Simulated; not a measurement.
# IrAu: one candidate of a structure search, part 2 of 2

The task: take a trial cell of IrAu to zero force and stress.

DFT PBE, scalar-relativistic, plane waves, PAW.

### 5 Final relaxation

The end of the coarse run is made exact in the group found at a tolerance of 0.06 Å and reduced to its primitive cell.

Input file input.yaml:

```yaml
crystal:
  lattice:
    - [3.1823576639, 0.0, 0.0]
    - [0.0, 3.1823576639, 0.0]
    - [0.0, 0.0, 3.1823576639]
  atoms:
    - { symbol: Ir, position: [0.5, 0.5, 0.5] }
    - { symbol: Au, position: [0.0, 0.0, 0.0] }
basis:
  ecutwfc: 420
kpoints:
  mp_grid: { grid: [18, 18, 18] }
hamiltonian:
  xc: pbe
scf:
  occupations: { method: gaussian, width: 0.1 }
output:
  forces: true
  stress: true
  eigenvalues: true
  write_density: true
  write_potential: true
  elf: true
  volumetric_format: npy
relax:
  adjacent_minimum: "off"
  f_tol: 0.01
  max_steps: 80
  cell: { stress_tol: 0.05 }
```

Started as:

```console
$ dft run input.yaml --threads 1 --pin off --max-ram 2560MiB --backend cpu --events-out ev --progress --plain --runs-dir out
```

Log:

```text
Warning: RAYON_NUM_THREADS=1 ignored (pool sized by the plan → 1); use --threads N
Engine: dft, aarch64-unknown-linux-gnu
Pseudopotentials: kind: paw
Pseudopotential: Ir, paw, valence charge 17, recommended cutoff 420 eV (normal), Ir.paw
Pseudopotential: Au, paw, valence charge 19, recommended cutoff 420 eV (normal), Au.paw
Functional definition: PBE
  parameter kappa = 0.804
  parameter beta = 0.06672455060314922
  exchange = pbe_x(kappa = kappa, mu = beta*pi^2/3)
  correlation = pbe_c(beta = beta)
Crystal: 2 atoms, lattice volume = 32.229 Å³
Basis set: ecut = 420 eV, 619 PW (Γ), exchange–correlation on 48×48×48 points (8 copies of the dense FFT grid, shifted against one another)
Bands: 22, of which v1, the nominal top of the filled ones, is band 18 counted from 1 (17 counted from 0)
Symmetry: 48 space group operations
Space group: Pm-3m (ITA 221), of the structure as read, at distance tolerance 3.2e-5 Å
k-points: 220 of 5832
Non-local potential: Ir, projectors of the file, l = 0: 3, l = 1: 2, l = 2: 2, l = 3: 1
Non-local potential: Au, projectors of the file, l = 0: 3, l = 1: 2, l = 2: 2, l = 3: 1
PAW form: soft (Blöchl's): semilocal exchange-correlation on the pseudo side does not see the compensation charge
PAW one-centre angular grid: Ir, 590 points (default); XC on 64 Gauss nodes
PAW one-centre angular grid: Au, 590 points (default); XC on 64 Gauss nodes
Initial density: superposition of atomic densities (neutral atoms: chi_scale 0, normalization atom), corrected by the library's trained network
Initial wavefunctions: pseudopotential atomic-orbital guess
Functional: x = pbe(κ = 0.804, μ = 0.2195149727645171), c = pbe(β = 0.06672455060314922)
SCF iter   1: F=—  HF=-25083.408356 eV  |F-HF|=—  |Δ(HF+E_count)|=         —  Δρ=7.47e-3  dr2=1.73e-2  ethr=1.77e-3  ⟨swp⟩=4.3  Hψ=17912  notcnv=0
preconditioner: auto → none  [metal: Δε(μ)=0.009 eV  Ē_g=8.950 eV  σ=0.100 eV  W_gap=0.05  n_scr=6 (ndim 8)  ℏωp=29.3 eV  f_vac=0.000  D(μ)=3.69/eV (n_scr^D=56)  sad-step TF]
SCF iter   2: F=—  HF=-25083.408817 eV  |F-HF|=—  |Δ(HF+E_count)|=   4.61e-4  Δρ=4.72e-3  dr2=9.68e-3  ethr=4.81e-5  ⟨swp⟩=1.0  Hψ=6600  notcnv=0
SCF iter   3: F=—  HF=-25083.407602 eV  |F-HF|=—  |Δ(HF+E_count)|=   1.21e-3  Δρ=9.89e-4  dr2=6.37e-5  ethr=2.69e-5  ⟨swp⟩=2.0  Hψ=5390  notcnv=0
SCF iter   4: F=—  HF=-25083.407596 eV  |F-HF|=—  |Δ(HF+E_count)|=   5.53e-6  Δρ=1.59e-4  dr2=9.72e-6  ethr=1.77e-7  ⟨swp⟩=2.2  Hψ=7924  notcnv=0
SCF iter   5: F=—  HF=-25083.407594 eV  |F-HF|=—  |Δ(HF+E_count)|=   2.18e-6  Δρ=2.78e-5  dr2=1.92e-7  ethr=2.70e-8  ⟨swp⟩=2.1  Hψ=7084  notcnv=0
SCF iter   6: F=-25083.407594 eV  HF=-25083.407594 eV  |F-HF|=5.46e-11  |Δ(HF+E_count)|=   2.73e-8  Δρ=4.22e-6  dr2=3.14e-9  ethr=2.78e-10  ⟨swp⟩=7.6  Hψ=28386  notcnv=0
SCF 1 converged in 6 iterations: F = -25083.407594 eV  dr2 = 3.14e-9
relax step   1: F+E_penalty+E_count = -25083.40759426 eV  Δ(F+E_penalty+E_count) = +0.000e0 eV  max|allowed force component| = 1.611e-29 eV/Å  Δτ_max = 0.0000 Å  P = +0.804 GPa  Ω = 32.229 Å³  (6 SCF iters, dr2 threshold 1.00e-7 eV, accepted)
Crystal: 2 atoms, lattice volume = 32.577 Å³
Initial density: handed on by an earlier stage of this run
Initial wavefunctions: those handed on with the density
iter 1 solved again at ethr=6.62e-6 eV; its pass at ethr=3.10e-3 eV (dr2=2.38e-3 eV) is discarded
SCF iter   1: F=—  HF=-25083.407079 eV  |F-HF|=—  |Δ(HF+E_count)|=         —  Δρ=2.08e-3  dr2=2.62e-3  ethr=6.62e-6  ⟨swp⟩=2.5  Hψ=22369  notcnv=0
preconditioner: auto → none  [metal: Δε(μ)=0.007 eV  Ē_g=8.847 eV  σ=0.100 eV  W_gap=0.04  n_scr=6 (ndim 8)  ℏωp=29.1 eV  f_vac=0.000  D(μ)=3.82/eV (n_scr^D=56)]
SCF iter   2: F=—  HF=-25083.406654 eV  |F-HF|=—  |Δ(HF+E_count)|=   4.25e-4  Δρ=6.12e-4  dr2=2.15e-4  ethr=6.62e-6  ⟨swp⟩=1.1  Hψ=4874  notcnv=0
SCF iter   3: F=—  HF=-25083.406607 eV  |F-HF|=—  |Δ(HF+E_count)|=   4.72e-5  Δρ=1.57e-4  dr2=9.60e-6  ethr=5.97e-7  ⟨swp⟩=1.2  Hψ=4932  notcnv=0
SCF iter   4: F=—  HF=-25083.406589 eV  |F-HF|=—  |Δ(HF+E_count)|=   1.78e-5  Δρ=4.21e-5  dr2=1.78e-7  ethr=2.67e-8  ⟨swp⟩=2.2  Hψ=6841  notcnv=0
iter 5 did not close the SCF: its close was put off for the readings that it lacked (scf_convergence_deferred on its scf_iter line)
SCF iter   5: F=-25083.406589 eV  HF=-25083.406589 eV  |F-HF|=1.70e-9  |Δ(HF+E_count)|=   1.71e-8  Δρ=5.88e-6  dr2=4.48e-9  ethr=4.94e-10  ⟨swp⟩=2.1  Hψ=8493  notcnv=0
SCF iter   6: F=-25083.406589 eV  HF=-25083.406589 eV  |F-HF|=1.82e-11  |Δ(HF+E_count)|=  2.11e-10  Δρ=5.53e-7  dr2=2.21e-11  ethr=1.24e-11  ⟨swp⟩=4.5  Hψ=24690  notcnv=0
SCF 2 converged in 6 iterations: F = -25083.406589 eV  dr2 = 2.21e-11
relax step   2: F+E_penalty+E_count = -25083.40658883 eV  Δ(F+E_penalty+E_count) = +1.005e-3 eV  max|allowed force component| = 2.235e-30 eV/Å  Δτ_max = 0.0000 Å  P = -1.570 GPa  Ω = 32.577 Å³  energy of the carried Pulay correction = -1.424e-4 eV  (6 SCF iters, dr2 threshold 2.00e-7 eV, rejected (line search))
Crystal: 2 atoms, lattice volume = 32.346 Å³
iter 1 solved again at ethr=2.90e-6 eV; its pass at ethr=3.10e-3 eV (dr2=1.05e-3 eV) is discarded
SCF iter   1: F=—  HF=-25083.408054 eV  |F-HF|=—  |Δ(HF+E_count)|=         —  Δρ=1.39e-3  dr2=1.14e-3  ethr=2.90e-6  ⟨swp⟩=2.7  Hψ=22607  notcnv=0
preconditioner: auto → none  [metal: Δε(μ)=0.005 eV  Ē_g=8.896 eV  σ=0.100 eV  W_gap=0.03  n_scr=6 (ndim 8)  ℏωp=29.2 eV  f_vac=0.000  D(μ)=3.81/eV (n_scr^D=56)]
SCF iter   2: F=—  HF=-25083.407877 eV  |F-HF|=—  |Δ(HF+E_count)|=   1.78e-4  Δρ=4.12e-4  dr2=9.68e-5  ethr=2.90e-6  ⟨swp⟩=1.1  Hψ=4871  notcnv=0
SCF iter   3: F=—  HF=-25083.407842 eV  |F-HF|=—  |Δ(HF+E_count)|=   3.48e-5  Δρ=1.08e-4  dr2=4.80e-6  ethr=2.69e-7  ⟨swp⟩=1.2  Hψ=4926  notcnv=0
SCF iter   4: F=—  HF=-25083.407838 eV  |F-HF|=—  |Δ(HF+E_count)|=   3.30e-6  Δρ=2.91e-5  dr2=8.25e-8  ethr=1.33e-8  ⟨swp⟩=2.2  Hψ=6553  notcnv=0
SCF iter   5: F=—  HF=-25083.407834 eV  |F-HF|=—  |Δ(HF+E_count)|=   4.30e-6  Δρ=4.23e-6  dr2=2.64e-9  ethr=2.29e-10  ⟨swp⟩=2.0  Hψ=8321  notcnv=0
SCF iter   6: F=-25083.407834 eV  HF=-25083.407834 eV  |F-HF|=3.64e-12  |Δ(HF+E_count)|=  4.00e-11  Δρ=3.69e-7  dr2=1.07e-11  ethr=1.00e-12  ⟨swp⟩=4.7  Hψ=23468  notcnv=0
SCF 3 converged in 6 iterations: F = -25083.407834 eV  dr2 = 1.07e-11
relax step   3: F+E_penalty+E_count = -25083.40783416 eV  Δ(F+E_penalty+E_count) = -2.399e-4 eV  max|allowed force component| = 3.879e-30 eV/Å  Δτ_max = 0.0000 Å  P = -0.013 GPa  Ω = 32.346 Å³  energy of the carried Pulay correction = -4.805e-5 eV  (6 SCF iters, accepted)
Initial wavefunctions: pseudopotential atomic-orbital guess (no wavefunctions were taken with the density)
iter 1 solved again at ethr=3.12e-9 eV; its pass at ethr=3.10e-3 eV (dr2=1.12e-6 eV) is discarded
SCF iter   1: F=—  HF=-25083.407888 eV  |F-HF|=—  |Δ(HF+E_count)|=         —  Δρ=9.54e-6  dr2=5.15e-9  ethr=3.12e-9  ⟨swp⟩=4.3  Hψ=34999  notcnv=0
preconditioner: auto → none  [metal: Δε(μ)=0.005 eV  Ē_g=8.906 eV  σ=0.100 eV  W_gap=0.03  n_scr=6 (ndim 8)  ℏωp=29.2 eV  f_vac=0.000  D(μ)=3.79/eV (n_scr^D=56)]
SCF iter   2: F=—  HF=-25083.407879 eV  |F-HF|=—  |Δ(HF+E_count)|=   9.43e-6  Δρ=4.42e-6  dr2=9.82e-10  ethr=1.43e-11  ⟨swp⟩=2.0  Hψ=8768  notcnv=0
SCF iter   3: F=—  HF=-25083.407879 eV  |F-HF|=—  |Δ(HF+E_count)|=  4.04e-10  Δρ=8.10e-7  dr2=6.13e-11  ethr=2.73e-12  ⟨swp⟩=2.1  Hψ=7714  notcnv=0
iter 4 did not close the SCF: its close was put off for the readings that it lacked (scf_convergence_deferred on its scf_iter line)
SCF iter   4: F=-25083.407879 eV  HF=-25083.407879 eV  |F-HF|=0.00e0  |Δ(HF+E_count)|=  4.00e-11  Δρ=1.58e-7  dr2=3.14e-12  ethr=1.00e-12  ⟨swp⟩=1.0  Hψ=4840  notcnv=0
iter 5 did not close the SCF: its close was put off for the readings that it lacked (scf_convergence_deferred on its scf_iter line)
SCF iter   5: F=-25083.407879 eV  HF=-25083.407879 eV  |F-HF|=3.64e-12  |Δ(HF+E_count)|=  1.46e-11  Δρ=2.54e-8  dr2=1.02e-13  ethr=1.00e-12  ⟨swp⟩=1.0  Hψ=4840  notcnv=0
iter 6 did not close the SCF: its close was put off for the readings that it lacked (scf_convergence_deferred on its scf_iter line)
SCF iter   6: F=-25083.407879 eV  HF=-25083.407879 eV  |F-HF|=1.09e-11  |Δ(HF+E_count)|=  3.64e-12  Δρ=5.97e-9  dr2=7.44e-15  ethr=1.00e-12  ⟨swp⟩=1.0  Hψ=4840  notcnv=0
iter 7 did not close the SCF: its close was put off for the readings that it lacked (scf_convergence_deferred on its scf_iter line)
SCF iter   7: F=-25083.407879 eV  HF=-25083.407879 eV  |F-HF|=0.00e0  |Δ(HF+E_count)|=  3.64e-12  Δρ=1.00e-9  dr2=6.93e-17  ethr=1.00e-12  ⟨swp⟩=1.0  Hψ=4840  notcnv=0
SCF iter   8: F=-25083.407879 eV  HF=-25083.407879 eV  |F-HF|=1.09e-11  |Δ(HF+E_count)|=  7.28e-12  Δρ=8.09e-11  dr2=4.12e-19  ethr=1.00e-12  ⟨swp⟩=1.1  Hψ=10584  notcnv=0
SCF 4 converged in 8 iterations: F = -25083.407879 eV  dr2 = 4.12e-19
relax step   4: F+E_penalty+E_count = -25083.40787880 eV  Δ(F+E_penalty+E_count) = -4.464e-5 eV  max|allowed force component| = 6.442e-30 eV/Å  Δτ_max = 0.0000 Å  P = -0.015 GPa  Ω = 32.346 Å³  stress off target by 1.49e-2 GPa  SCF on the basis re-selected at this cell (its energy is not comparable with the rows above)  (8 SCF iters)
basis re-selected at this cell: Δ(F+E_penalty+E_count) = -4.464e-5 eV, ΔP = -0.002 GPa vs the last step (what re-selecting the basis moved, of the pressure what is left beyond the Pulay correction that the steps carried, after the strain that the cell walked since its last selection, with what the two solves' SCF thresholds leave and, on support functions, any second-order correction that the steps lacked; it is no measure of the basis error at this ecutwfc). This SCF's stress stands 1.49e-2 GPa from its target on what of the cell is left free (relax.cell.stress_tol is 5.00e-2 GPa) and its largest allowed force component is 6.44e-30 eV/Å (relax.f_tol is 1.00e-2 eV/Å): within both
SCF converged after 8 iterations
Free energy (F): -25083.407879 eV
Harris-Foulkes:  -25083.407879 eV  (|F-HF|=1.09e-11)
Internal energy: -25083.388911 eV  (E = F + TS)
E sigma→0 (E₀):  -25083.398395 eV
Entropy (-TS):   -0.018968 eV (-9.484 meV/atom)
Fermi energy:    21.608105 eV
--- Per-component energies (eV) ---
  E_band       = -324.843611
  E_kinetic    = 1226.810945
  E_local      = -2856.018187  (includes V_loc(G=0)·N_el)
  E_nonlocal   = 145.949826
  E_hartree    = 1162.423163
  E_xc         = -495.324620
  E_vxc        = -574.456050  (∫ρ·V_xc dr)
  E_paw        = -18929.194086  (= ΣΔE_a)
  E_vpaw       = -591.977941  (= ΣTr[D̂ρ^β])
  E_aug_tail   = 0.001470  (compensation charges beyond the density's cutoff)
  E_ewald      = -5338.037423
  E_smearing   = -0.018968  (= −TS)
  E_closure    = -0.000000  (closes the sum)
  Σ components = -25083.407879   (vs F -25083.407879, Δ=0.00e0)
--- Forces (eV/Å), atoms counted from 1 ---
  atom   1  Ir     0.00000000    -0.00000000    -0.00000000
  atom   2  Au    -0.00000000     0.00000000    -0.00000000
  max |Σ_I F_I| component: 1.24e-29 eV/Å
--- Stress (GPa, compression-positive) ---
       -0.014941      -0.000000       0.000000
       -0.000000      -0.014941       0.000000
        0.000000       0.000000      -0.014941
  P = ⅓ Tr σ = -0.0149 GPa (-0.149 kbar)
--- Band table (eV; the first three rows and the last of 220) ---
  k-point 0: bands = ["-84.0788", "-70.1186", "-35.4904", "-35.4904", "-35.4904", "-26.9737", "-26.9737", "-26.9737", "11.8438", "14.9991", "14.9991", "17.2671", "17.2671", "17.2671", "20.1845", "20.1845", "21.9650", "21.9650", "21.9650", "28.7414", "28.7414", "28.7414"]
  k-point 1: bands = ["-84.0788", "-70.1186", "-35.4914", "-35.4903", "-35.4903", "-26.9760", "-26.9737", "-26.9737", "11.9059", "15.0255", "15.0386", "17.2641", "17.2641", "17.2857", "20.1390", "20.2028", "21.8586", "21.8586", "21.9339", "28.3301", "28.9246", "28.9246"]
  k-point 2: bands = ["-84.0788", "-70.1184", "-35.4943", "-35.4900", "-35.4900", "-26.9827", "-26.9735", "-26.9735", "12.0906", "15.1038", "15.1529", "17.2563", "17.2563", "17.3406", "20.0059", "20.2545", "21.5736", "21.5736", "21.8430", "27.3769", "29.4398", "29.4398"]
  k-point 219: bands = ["-84.0765", "-70.1126", "-35.5177", "-35.5177", "-35.5177", "-27.0367", "-27.0367", "-27.0367", "16.1548", "16.1548", "16.1548", "17.6236", "17.6236", "17.6236", "18.9644", "18.9644", "21.8989", "21.8989", "24.8712", "26.7472", "29.8969", "29.8969"]
--- Relaxed structure (3 steps of the walk, 2 accepted, 1 SCFs on fresh bases) ---
  F+E_penalty+E_count = -25083.40787880 eV   max|allowed force component| = 6.442e-30 eV/Å   (the final SCF, on the basis selected at the relaxed cell)
  cell:  # Å, volume = 32.3461 Å³
    - [3.186208094594184, 5.216060266048763e-35, -3.209883240645393e-35]
    - [2.0061770254033705e-35, 3.186208094594184, 8.024708101613482e-36]
    - [-3.209883240645393e-35, 0.0, 3.186208094594184]
  atoms:
    - { symbol: Ir, position: [0.5, 0.5, 0.5] }
    - { symbol: Au, position: [-5.446832787888233e-48, 5.733508197777087e-49, 1.1467016395554174e-48] }
```

It took 35 s on 1 thread of Arm Neoverse V1, shared host; peak memory 0.42 GiB.

Relaxation path:

| step | energy from step 1 (eV/cell) | largest force component (eV/Å) | pressure (GPa) | volume (Å³) |
| --- | --- | --- | --- | --- |
| 1 | 0.0000 | 0.0000 | 0.80 | 32.23 |
| 2 | 0.0010 | 0.0000 | -1.57 | 32.58 |
| 3 | -0.0002 | 0.0000 | -0.01 | 32.35 |
| 4 | -0.0003 | 0.0000 | -0.01 | 32.35 |

Step 1 is the start. Step 4 repeats the geometry before it on a plane-wave basis chosen anew for that cell, so its energy need not be comparable with the rows above. Step 2 was tried and not accepted.

|  | before | after | change |
| --- | --- | --- | --- |
| a (Å) | 3.182 | 3.186 | +0.1 % |
| b (Å) | 3.182 | 3.186 | +0.1 % |
| c (Å) | 3.182 | 3.186 | +0.1 % |
| volume (Å³/atom) | 16.11 | 16.17 | +0.4 % |
| shortest distance (Å) | 2.756 | 2.759 | +0.1 % |
| space group (0.01 Å) | Pm-3m | Pm-3m | same |

The run keeps the 48 symmetry operations of the start, so it could not have lowered the symmetry.

Density in a lattice plane of the grid's cell (edges 3.19 and 3.19 Å, at 0.000 of the third edge), which holds Au.

Ten even steps from ' ' (0.18 e/Å³) to '@' (14.96 e/Å³):
```
@@%%##++==::..                      ..::==++##%%
##**++==--::..                      ..::--==++**
++====--::..                          ..::--====
----::....                              ....::--
......                                      ....
                                                
                                                
                                                
                                                
                                                
                                                
                                                
                                                
                                                
......                                      ....
----::....                              ....::--
++====--::..                          ..::--====
##**++==--::..                      ..::--==++**
@@%%##++==::..                      ..::==++##%%
@@@@%%**==--..                      ..--==**%%@@
```
Columns run along the first of these edges and rows up along the second, over one cell in 24 and 20 even steps from the bottom left corner. Atoms in the plane (fractional): Au at (1.00, 0.00).

ELF in the same plane.

Ten even steps from ' ' (0.14) to '@' (0.79):
```
@@%%%%##****++==::..          ..::==++****##%%%%
%%####****++==--::..          ..::--==++****####
####****++==--::....          ....::--==++****##
****++++==--::::....          ....::::--==++++**
++++====--::............  ............::--====++
==----::::..............................::::----
::::::......................................::::
................................................
            ..........................          
              ......................            
            ..........................          
................................................
::::::......................................::::
==----::::..............................::::----
++++====--::............  ............::--====++
****++++==--::::....          ....::::--==++++**
####****++==--::....          ....::--==++****##
%%####****++==--::..          ..::--==++****####
@@%%%%##****++==::..          ..::==++****##%%%%
@@@@%%####**++==::..          ..::==++**####%%@@
```
Columns run along the first of these edges and rows up along the second, over one cell in 24 and 20 even steps from the bottom left corner. Atoms in the plane (fractional): Au at (1.00, 0.00).

Both are smooth fields of the valence electrons: close to the nuclei they are not physical.

### 6 Changed: xc_grid 2, occupations.method fermi_dirac

Edit input.yaml of step 5 so:

```diff
@@ -10,2 +10,3 @@
   ecutwfc: 420
+  xc_grid: 2
 kpoints:
@@ -15,11 +16,7 @@
 scf:
-  occupations: { method: gaussian, width: 0.1 }
+  occupations: { method: fermi_dirac, width: 0.1 }
 output:
   forces: true
+  eigenvalues: true
   stress: true
-  eigenvalues: true
-  write_density: true
-  write_potential: true
-  elf: true
-  volumetric_format: npy
 relax:
```

Started as:

```console
$ dft run input.yaml --threads 1 --pin off --max-ram 2560MiB --backend cpu --events-out ev --progress --plain --runs-dir out
```

Log, shortened:

```text
Warning: RAYON_NUM_THREADS=1 ignored (pool sized by the plan → 1); use --threads N
[...]
[... 4 set-up lines as earlier in the session ...]
[...]
Crystal: 2 atoms, lattice volume = 32.229 Å³
Basis set: ecut = 420 eV, 619 PW (Γ), exchange–correlation on 48×48×48 points (8 copies of the dense FFT grid, shifted against one another)
Bands: 22, of which v1, the nominal top of the filled ones, is band 18 counted from 1 (17 counted from 0)
[... 2 set-up lines as earlier in the session ...]
k-points: 220 of 5832
[...]
SCF iter   1: F=—  HF=-25083.453611 eV  |F-HF|=—  |Δ(HF+E_count)|=         —  Δρ=6.74e-3  dr2=1.45e-2  ethr=1.77e-3  ⟨swp⟩=4.3  Hψ=17912  notcnv=0
[...]
--- Forces (eV/Å), atoms counted from 1 ---
  atom   1  Ir    -0.00000000    -0.00000000    -0.00000000
  atom   2  Au     0.00000000     0.00000000     0.00000000
[...]
--- Stress (GPa, compression-positive) ---
       -0.029123      -0.000000       0.000000
       -0.000000      -0.029123       0.000000
        0.000000       0.000000      -0.029123
  P = ⅓ Tr σ = -0.0291 GPa (-0.291 kbar)
--- Band table (eV; the first three rows and the last of 220) ---
[... band rows left out ...]
[...]
--- Relaxed structure (3 steps of the walk, 2 accepted, 1 SCFs on fresh bases) ---
  F+E_penalty+E_count = -25083.45390243 eV   max|allowed force component| = 7.889e-30 eV/Å   (the final SCF, on the basis selected at the relaxed cell)
  cell:  # Å, volume = 32.3985 Å³
    - [3.1879281179348733, -1.6049416203226965e-35, 1.6049416203226965e-35]
    - [-1.6049416203226965e-35, 3.1879281179348733, 0.0]
    - [-1.6049416203226965e-35, 0.0, 3.1879281179348733]
  atoms:
    - { symbol: Ir, position: [0.5, 0.5, 0.5] }
    - { symbol: Au, position: [-2.1500655741664075e-48, -2.8667540988885425e-48, -5.733508197777086e-49] }
```

Run time: 34 s. Hardware: 1 thread of Arm Neoverse V1, shared host; peak memory 0.42 GiB.

| run | ending | energy change | pressure (GPa) | gap (eV) | force (eV/Å) | cycles | time |
| --- | --- | --- | --- | --- | --- | --- | --- |
| step 5 | converged | 0 | 0.0 | 0.00 | 0.00 | - | 35 s |
| variant | converged | -2.7 meV/atom (σ→0) | 0.0 | 0.00 | 0.00 | 26 | 34 s |

Changing the smearing moves the energy by -2.7 meV/atom (σ→0 values), and the final volume goes from 32.35 to 32.40 Å³.

### 7 Summary of results

The summary covers parts 1 to 2. Changes of volume or cell count from the first structure of part 1.

| quantity | value |
| --- | --- |
| symmetry at the end (tolerance 0.05 Å) | space group Pm-3m (No. 221) |
| conventional cell | a = 3.186 Å, b = 3.186 Å, c = 3.186 Å, α = 90.00°, β = 90.00°, γ = 90.00° |
| volume | 16.17 Å³/atom |
| energy over the elements | +0.62 eV/atom |
| gap on the mesh | none (metal) |

In words: The space group Pm-3m (No. 221) is kept, and the volume per atom grows by 11.7 % from the first guess. With a positive formation energy it can't be a ground state. No finished test with a distortion of lower symmetry is shown, so the end may be a saddle point. The runs treat Au, Ir without spin-orbit coupling. Other magnetic orders were not searched.
